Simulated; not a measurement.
# CH6B3F: a short trajectory

Aim: follow CH6B3F for 50 steps at constant energy (500 K) and see how far bonds stretch and how energy moves between motion and potential.

The runs use an electronic-structure code, Gaussian basis; revPBE/def2-SVP.

**1. The geometry**

The geometry comes from an earlier relaxation with PBE0-D4 in a triple-zeta def2 set; it is a stationary point, not always the lowest conformer.

SMILES `BCB(B)F`, 11 atoms, charge 0, spin multiplicity 1.

Atoms are counted from 1 here; the program's logs count them from 0.

Bond lengths: B1–C2 1.547 Å, B1–H6 1.197 Å, B1–H7 1.196 Å, C2–B3 1.581 Å, C2–H8 1.097 Å, C2–H9 1.093 Å, B3–B4 1.679 Å, B3–F5 1.336 Å, B4–H10 1.199 Å, B4–H11 1.198 Å. Angles: C2–B1–H6 120.7°, C2–B1–H7 120.5°, H6–B1–H7 118.8°, B1–C2–B3 108.0°, B1–C2–H8 111.0°, B1–C2–H9 112.4°, B3–C2–H8 104.4°, B3–C2–H9 109.4°, H8–C2–H9 111.2°, C2–B3–B4 121.9°, C2–B3–F5 117.2°, B4–B3–F5 120.9°, B3–B4–H10 121.6°, B3–B4–H11 122.0°, H10–B4–H11 116.3°.

Coordinates:

```
atom     x (Å)     y (Å)     z (Å)
  B1  -1.20790   0.75696  -1.08147
  C2  -0.11272  -0.32423  -0.91924
  B3   0.83096   0.11002   0.27248
  B4   0.73446  -0.60757   1.78695
  F5   1.72004   1.07590   0.02649
  H6  -2.27269   0.63271  -0.54805
  H7  -0.98690   1.75573  -1.70149
  H8   0.54786  -0.34929  -1.79490
  H9  -0.53019  -1.31290  -0.71028
 H10  -0.03508  -0.21682   2.61880
 H11   1.37748  -1.57750   2.07143
```

**2. The run**

The input, in.yaml:

```yaml
crystal:
  periodic: [false, false, false]
  atoms:
    - {symbol: B, position_ang: [-1.207899, 0.756955, -1.081475]}
    - {symbol: C, position_ang: [-0.112720, -0.324228, -0.919237]}
    - {symbol: B, position_ang: [0.830959, 0.110016, 0.272476]}
    - {symbol: B, position_ang: [0.734460, -0.607569, 1.786945]}
    - {symbol: F, position_ang: [1.720036, 1.075904, 0.026485]}
    - {symbol: H, position_ang: [-2.272693, 0.632710, -0.548054]}
    - {symbol: H, position_ang: [-0.986903, 1.755733, -1.701493]}
    - {symbol: H, position_ang: [0.547861, -0.349293, -1.794900]}
    - {symbol: H, position_ang: [-0.530191, -1.312898, -0.710279]}
    - {symbol: H, position_ang: [-0.035084, -0.216825, 2.618804]}
    - {symbol: H, position_ang: [1.377475, -1.577503, 2.071426]}
basis:
  gaussian: {orbitals: def2-SVP}
hamiltonian: {xc: {name: revPBE}}
md: {timestep: 1 fs, n_steps: 50, ensemble: nve, temperature: 500, initial_velocities: maxwell_boltzmann, seed: 283}
```

Run with:

```sh
> dft run in.yaml --threads 2 --pin off --events-out ev --progress --plain --max-ram 4352MiB
```

Log:

```text
Functional definition: revPBE
  name "revPBE"
  cite "Zhang & Yang, Phys. Rev. Lett. 80, 890 (1998) doi:10.1103/PhysRevLett.80.890"
  cite "Perdew, Burke & Ernzerhof, Phys. Rev. Lett. 77, 3865 (1996) doi:10.1103/PhysRevLett.77.3865"
  parameter kappa = 1.245
  parameter beta = 0.06672455060314922
  exchange = pbe_x(kappa = kappa, mu = beta*pi^2/3)
  correlation = pbe_c(beta = beta)
1116 factors; their error is unknown
mean field evaluation 1: about -5866.8507 eV, gradient 5.2e1 eV
mean field evaluation 2: about -5858.7481 eV, gradient 7.2e1 eV
mean field evaluation 4: about -5873.9590 eV, gradient 4.6e0 eV
mean field evaluation 8: about -5873.9613 eV, gradient 1.3e-1 eV
mean field evaluation 16: about -5873.9613 eV, gradient 7.5e-5 eV
mean field -5873.96131663 eV, -215.8640968720 hartree, gradient 7.5e-5 eV, S^2 0.000000; 0 other end points of the search recorded, 0 dependent functions left out
the calculation of the forces begins
reference -5873.96136478 eV, -215.8640986416 hartree; 18, 18 occupied and 82, 82 virtual orbitals, 1116 factors
md step     0: t =     0.00 fs  T =   500.0 K  F+E_penalty+E_count = -5873.96131663 eV  E_kin = 0.581670 eV  conserved = -5873.37964663 eV  (26 SCF iters)
these checks for a lower state are left out or cut short: starts, cluster_reference, orbital_swaps, neighbouring_geometries, increment
1116 factors; their error is unknown
mean field -5873.91519923 eV, -215.8624020889 hartree, gradient 2.4e-5 eV, S^2 0.000000; 0 other end points of the search recorded, 0 dependent functions left out
the calculation of the forces begins
reference -5873.91524739 eV, -215.8624038587 hartree; 18, 18 occupied and 82, 82 virtual orbitals, 1116 factors
md step     1: t =     1.00 fs  T =   464.1 K  F+E_penalty+E_count = -5873.91519923 eV  E_kin = 0.539918 eV  conserved = -5873.37528125 eV  (28 SCF iters)
these checks for a lower state are left out or cut short: starts, cluster_reference, orbital_swaps, neighbouring_geometries, increment
1116 factors; their error is unknown
mean field -5873.87073524 eV, -215.8607680675 hartree, gradient 2.3e-5 eV, S^2 0.000000; 0 other end points of the search recorded, 0 dependent functions left out
the calculation of the forces begins
reference -5873.87078342 eV, -215.8607698380 hartree; 18, 18 occupied and 82, 82 virtual orbitals, 1116 factors
md step     2: t =     2.00 fs  T =   428.8 K  F+E_penalty+E_count = -5873.87073524 eV  E_kin = 0.498838 eV  conserved = -5873.37189706 eV  (28 SCF iters)
[... from here on, the SCF cycles and remarks between the steps are left out ...]
md step     3: t =     3.00 fs  T =   429.2 K  F+E_penalty+E_count = -5873.87425113 eV  E_kin = 0.499324 eV  conserved = -5873.37492694 eV  (29 SCF iters)
md step     4: t =     4.00 fs  T =   435.3 K  F+E_penalty+E_count = -5873.88503529 eV  E_kin = 0.506423 eV  conserved = -5873.37861272 eV  (29 SCF iters)
md step     5: t =     5.00 fs  T =   404.8 K  F+E_penalty+E_count = -5873.84884324 eV  E_kin = 0.470954 eV  conserved = -5873.37788923 eV  (29 SCF iters)
md step     6: t =     6.00 fs  T =   341.4 K  F+E_penalty+E_count = -5873.77198637 eV  E_kin = 0.397187 eV  conserved = -5873.37479953 eV  (31 SCF iters)
md step     7: t =     7.00 fs  T =   280.7 K  F+E_penalty+E_count = -5873.69904793 eV  E_kin = 0.326575 eV  conserved = -5873.37247309 eV  (31 SCF iters)
md step     8: t =     8.00 fs  T =   252.4 K  F+E_penalty+E_count = -5873.66591099 eV  E_kin = 0.293684 eV  conserved = -5873.37222721 eV  (31 SCF iters)
md step     9: t =     9.00 fs  T =   260.3 K  F+E_penalty+E_count = -5873.67684347 eV  E_kin = 0.302838 eV  conserved = -5873.37400597 eV  (31 SCF iters)
md step    10: t =    10.00 fs  T =   281.8 K  F+E_penalty+E_count = -5873.70462246 eV  E_kin = 0.327822 eV  conserved = -5873.37680002 eV  (30 SCF iters)
md step    11: t =    11.00 fs  T =   283.8 K  F+E_penalty+E_count = -5873.70834079 eV  E_kin = 0.330120 eV  conserved = -5873.37822074 eV  (30 SCF iters)
md step    12: t =    12.00 fs  T =   253.9 K  F+E_penalty+E_count = -5873.67116321 eV  E_kin = 0.295342 eV  conserved = -5873.37582162 eV  (31 SCF iters)
md step    13: t =    13.00 fs  T =   221.6 K  F+E_penalty+E_count = -5873.63042771 eV  E_kin = 0.257797 eV  conserved = -5873.37263035 eV  (30 SCF iters)
md step    14: t =    14.00 fs  T =   220.4 K  F+E_penalty+E_count = -5873.63051569 eV  E_kin = 0.256391 eV  conserved = -5873.37412426 eV  (31 SCF iters)
md step    15: t =    15.00 fs  T =   236.1 K  F+E_penalty+E_count = -5873.65179432 eV  E_kin = 0.274711 eV  conserved = -5873.37708351 eV  (30 SCF iters)
md step    16: t =    16.00 fs  T =   234.9 K  F+E_penalty+E_count = -5873.65048754 eV  E_kin = 0.273302 eV  conserved = -5873.37718578 eV  (30 SCF iters)
md step    17: t =    17.00 fs  T =   210.9 K  F+E_penalty+E_count = -5873.62076130 eV  E_kin = 0.245305 eV  conserved = -5873.37545641 eV  (29 SCF iters)
md step    18: t =    18.00 fs  T =   183.1 K  F+E_penalty+E_count = -5873.58677248 eV  E_kin = 0.213057 eV  conserved = -5873.37371572 eV  (30 SCF iters)
md step    19: t =    19.00 fs  T =   173.6 K  F+E_penalty+E_count = -5873.57489592 eV  E_kin = 0.201923 eV  conserved = -5873.37297284 eV  (30 SCF iters)
md step    20: t =    20.00 fs  T =   191.0 K  F+E_penalty+E_count = -5873.59600952 eV  E_kin = 0.222185 eV  conserved = -5873.37382431 eV  (30 SCF iters)
md step    21: t =    21.00 fs  T =   223.9 K  F+E_penalty+E_count = -5873.63643993 eV  E_kin = 0.260433 eV  conserved = -5873.37600654 eV  (30 SCF iters)
md step    22: t =    22.00 fs  T =   246.3 K  F+E_penalty+E_count = -5873.66408990 eV  E_kin = 0.286500 eV  conserved = -5873.37759035 eV  (30 SCF iters)
md step    23: t =    23.00 fs  T =   243.7 K  F+E_penalty+E_count = -5873.65934904 eV  E_kin = 0.283501 eV  conserved = -5873.37584801 eV  (30 SCF iters)
md step    24: t =    24.00 fs  T =   239.3 K  F+E_penalty+E_count = -5873.65092172 eV  E_kin = 0.278396 eV  conserved = -5873.37252618 eV  (30 SCF iters)
md step    25: t =    25.00 fs  T =   266.7 K  F+E_penalty+E_count = -5873.68437213 eV  E_kin = 0.310308 eV  conserved = -5873.37406422 eV  (30 SCF iters)
md step    26: t =    26.00 fs  T =   309.4 K  F+E_penalty+E_count = -5873.73819765 eV  E_kin = 0.359912 eV  conserved = -5873.37828554 eV  (30 SCF iters)
md step    27: t =    27.00 fs  T =   321.9 K  F+E_penalty+E_count = -5873.75277508 eV  E_kin = 0.374472 eV  conserved = -5873.37830354 eV  (30 SCF iters)
md step    28: t =    28.00 fs  T =   299.2 K  F+E_penalty+E_count = -5873.72330346 eV  E_kin = 0.348087 eV  conserved = -5873.37521609 eV  (30 SCF iters)
md step    29: t =    29.00 fs  T =   274.2 K  F+E_penalty+E_count = -5873.69220039 eV  E_kin = 0.319025 eV  conserved = -5873.37317494 eV  (30 SCF iters)
md step    30: t =    30.00 fs  T =   272.7 K  F+E_penalty+E_count = -5873.69060308 eV  E_kin = 0.317203 eV  conserved = -5873.37340050 eV  (30 SCF iters)
md step    31: t =    31.00 fs  T =   293.1 K  F+E_penalty+E_count = -5873.71602870 eV  E_kin = 0.340990 eV  conserved = -5873.37503879 eV  (30 SCF iters)
md step    32: t =    32.00 fs  T =   314.2 K  F+E_penalty+E_count = -5873.74274443 eV  E_kin = 0.365543 eV  conserved = -5873.37720152 eV  (29 SCF iters)
md step    33: t =    33.00 fs  T =   309.0 K  F+E_penalty+E_count = -5873.73787193 eV  E_kin = 0.359420 eV  conserved = -5873.37845242 eV  (29 SCF iters)
md step    34: t =    34.00 fs  T =   267.2 K  F+E_penalty+E_count = -5873.68703099 eV  E_kin = 0.310824 eV  conserved = -5873.37620699 eV  (28 SCF iters)
md step    35: t =    35.00 fs  T =   221.1 K  F+E_penalty+E_count = -5873.62883966 eV  E_kin = 0.257262 eV  conserved = -5873.37157805 eV  (28 SCF iters)
md step    36: t =    36.00 fs  T =   221.2 K  F+E_penalty+E_count = -5873.62934869 eV  E_kin = 0.257321 eV  conserved = -5873.37202776 eV  (28 SCF iters)
md step    37: t =    37.00 fs  T =   261.4 K  F+E_penalty+E_count = -5873.68155744 eV  E_kin = 0.304146 eV  conserved = -5873.37741137 eV  (27 SCF iters)
md step    38: t =    38.00 fs  T =   282.7 K  F+E_penalty+E_count = -5873.70850590 eV  E_kin = 0.328879 eV  conserved = -5873.37962686 eV  (29 SCF iters)
md step    39: t =    39.00 fs  T =   255.0 K  F+E_penalty+E_count = -5873.67358663 eV  E_kin = 0.296599 eV  conserved = -5873.37698741 eV  (28 SCF iters)
md step    40: t =    40.00 fs  T =   206.1 K  F+E_penalty+E_count = -5873.61278974 eV  E_kin = 0.239772 eV  conserved = -5873.37301733 eV  (28 SCF iters)
md step    41: t =    41.00 fs  T =   183.7 K  F+E_penalty+E_count = -5873.58496022 eV  E_kin = 0.213659 eV  conserved = -5873.37130094 eV  (29 SCF iters)
md step    42: t =    42.00 fs  T =   208.8 K  F+E_penalty+E_count = -5873.61602574 eV  E_kin = 0.242889 eV  conserved = -5873.37313635 eV  (29 SCF iters)
md step    43: t =    43.00 fs  T =   259.1 K  F+E_penalty+E_count = -5873.67843356 eV  E_kin = 0.301471 eV  conserved = -5873.37696246 eV  (29 SCF iters)
md step    44: t =    44.00 fs  T =   288.1 K  F+E_penalty+E_count = -5873.71480179 eV  E_kin = 0.335105 eV  conserved = -5873.37969694 eV  (28 SCF iters)
md step    45: t =    45.00 fs  T =   265.4 K  F+E_penalty+E_count = -5873.68695058 eV  E_kin = 0.308792 eV  conserved = -5873.37815823 eV  (28 SCF iters)
md step    46: t =    46.00 fs  T =   214.4 K  F+E_penalty+E_count = -5873.62232181 eV  E_kin = 0.249469 eV  conserved = -5873.37285262 eV  (28 SCF iters)
md step    47: t =    47.00 fs  T =   195.5 K  F+E_penalty+E_count = -5873.59845855 eV  E_kin = 0.227404 eV  conserved = -5873.37105424 eV  (29 SCF iters)
md step    48: t =    48.00 fs  T =   229.2 K  F+E_penalty+E_count = -5873.64165527 eV  E_kin = 0.266634 eV  conserved = -5873.37502165 eV  (29 SCF iters)
md step    49: t =    49.00 fs  T =   273.9 K  F+E_penalty+E_count = -5873.69663257 eV  E_kin = 0.318695 eV  conserved = -5873.37793742 eV  (29 SCF iters)
these checks for a lower state are left out or cut short: starts, cluster_reference, orbital_swaps, neighbouring_geometries, increment
1116 factors; their error is unknown
mean field -5873.71614970 eV, -215.8550871537 hartree, gradient 8.3e-6 eV, S^2 0.000000; 0 other end points of the search recorded, 0 dependent functions left out
the calculation of the forces begins
reference -5873.71619794 eV, -215.8550889264 hartree; 18, 18 occupied and 82, 82 virtual orbitals, 1116 factors
1116 factors; their error is unknown
mean field evaluation 416: about -5873.7161 eV, gradient 1.3e-1 eV
mean field -5873.71614970 eV, -215.8550871537 hartree, gradient 8.9e-6 eV, S^2 0.000000; 1 other end points of the search recorded, 0 dependent functions left out
the calculation of the forces begins
reference -5873.71619794 eV, -215.8550889264 hartree; 18, 18 occupied and 82, 82 virtual orbitals, 1116 factors
md step    50: t =    50.00 fs  T =   291.1 K  F+E_penalty+E_count = -5873.71614970 eV  E_kin = 0.338704 eV  conserved = -5873.37744592 eV  (29 SCF iters)
Total energy: -5873.71619794 eV, -215.8550889264 hartree
Atom 0 at    -1.191393     0.798931    -1.154152 Å, force    -0.496432    -0.510308    -0.088744 eV/Å
Atom 1 at    -0.119209    -0.328673    -0.969551 Å, force    -0.166574     0.485833    -1.384868 eV/Å
Atom 2 at     0.708972     0.060137     0.273291 Å, force     0.199571    -0.614314     0.595235 eV/Å
Atom 3 at     0.889736    -0.528871     1.818854 Å, force     0.084519    -0.363580     0.697707 eV/Å
Atom 4 at     1.655350     1.003137     0.102811 Å, force     0.564758     0.845768    -0.328273 eV/Å
Atom 5 at    -2.352074     0.632074    -0.796557 Å, force     0.154358    -0.078905     0.082670 eV/Å
Atom 6 at    -0.955762     1.840525    -1.684088 Å, force     0.301210     0.581496    -0.140432 eV/Å
Atom 7 at     0.710334    -0.165441    -1.740155 Å, force    -0.826905    -0.443920     0.240577 eV/Å
Atom 8 at    -0.622551    -1.321289    -0.992599 Å, force     0.436629     0.067046     0.229552 eV/Å
Atom 9 at     0.438517     0.130160     2.769078 Å, force     0.221923    -0.527866    -0.134582 eV/Å
Atom 10 at     1.644483    -1.518870     1.969258 Å, force    -0.473058     0.558751     0.231158 eV/Å
Dipole moment:    -0.039721    -0.218372    -0.064553 e Å
```

Wall time 81 s (2 threads of Arm Neoverse V1, shared host).

**3. The trajectory**

Every 4 steps, with energies from the start:

```
time (fs)  T (K)  potential (meV)  conserved (meV)  B3–B4 (Å)
      0.0    500              0.0             0.00      1.679
      4.0    435             76.3             1.03      1.686
      8.0    252            295.4             7.42      1.708
     12.0    254            290.2             3.82      1.757
     16.0    235            310.8             2.46      1.803
     20.0    191            365.3             5.82      1.818
     24.0    239            310.4             7.12      1.806
     28.0    299            238.0             4.43      1.765
     32.0    314            218.6             2.45      1.698
     36.0    221            332.0             7.62      1.646
     40.0    206            348.5             6.63      1.633
     44.0    288            246.5            -0.05      1.638
     48.0    229            319.7             4.62      1.653
```

Positions (Å) and forces (eV/Å) at 50.0 fs:

```xyz
11

B    -1.191    0.799   -1.154   -0.496   -0.510   -0.089
C    -0.119   -0.329   -0.970   -0.167    0.486   -1.385
B     0.709    0.060    0.273    0.200   -0.614    0.595
B     0.890   -0.529    1.819    0.085   -0.364    0.698
F     1.655    1.003    0.103    0.565    0.846   -0.328
H    -2.352    0.632   -0.797    0.154   -0.079    0.083
H    -0.956    1.841   -1.684    0.301    0.581   -0.140
H     0.710   -0.165   -1.740   -0.827   -0.444    0.241
H    -0.623   -1.321   -0.993    0.437    0.067    0.230
H     0.439    0.130    2.769    0.222   -0.528   -0.135
H     1.644   -1.519    1.969   -0.473    0.559    0.231
```

**4. What came out**

| quantity | value |
| --- | --- |
| length | 50 steps of 1.0 fs |
| temperature, first and last frame | 500, 291 K |
| temperature, second half | mean 261 K, from 184 to 322 K |
| swing of the potential | 386 meV |
| largest change of the conserved energy | 8.59 meV |
| range of B3–B4 | 1.633 to 1.818 Å |

What this shows: From 500 K at the start the temperature swings between 174 and 500 K: with 11 atoms it has no steady value yet; starting near a minimum, about half of the kinetic energy flows into the potential. The conserved energy moves by 8.59 meV, 2.2 % of the potential's swing, so the step is short enough for this stretch. B3–B4 swings most, by 0.19 Å; no bond breaks. A run of 50 fs gives no averages.
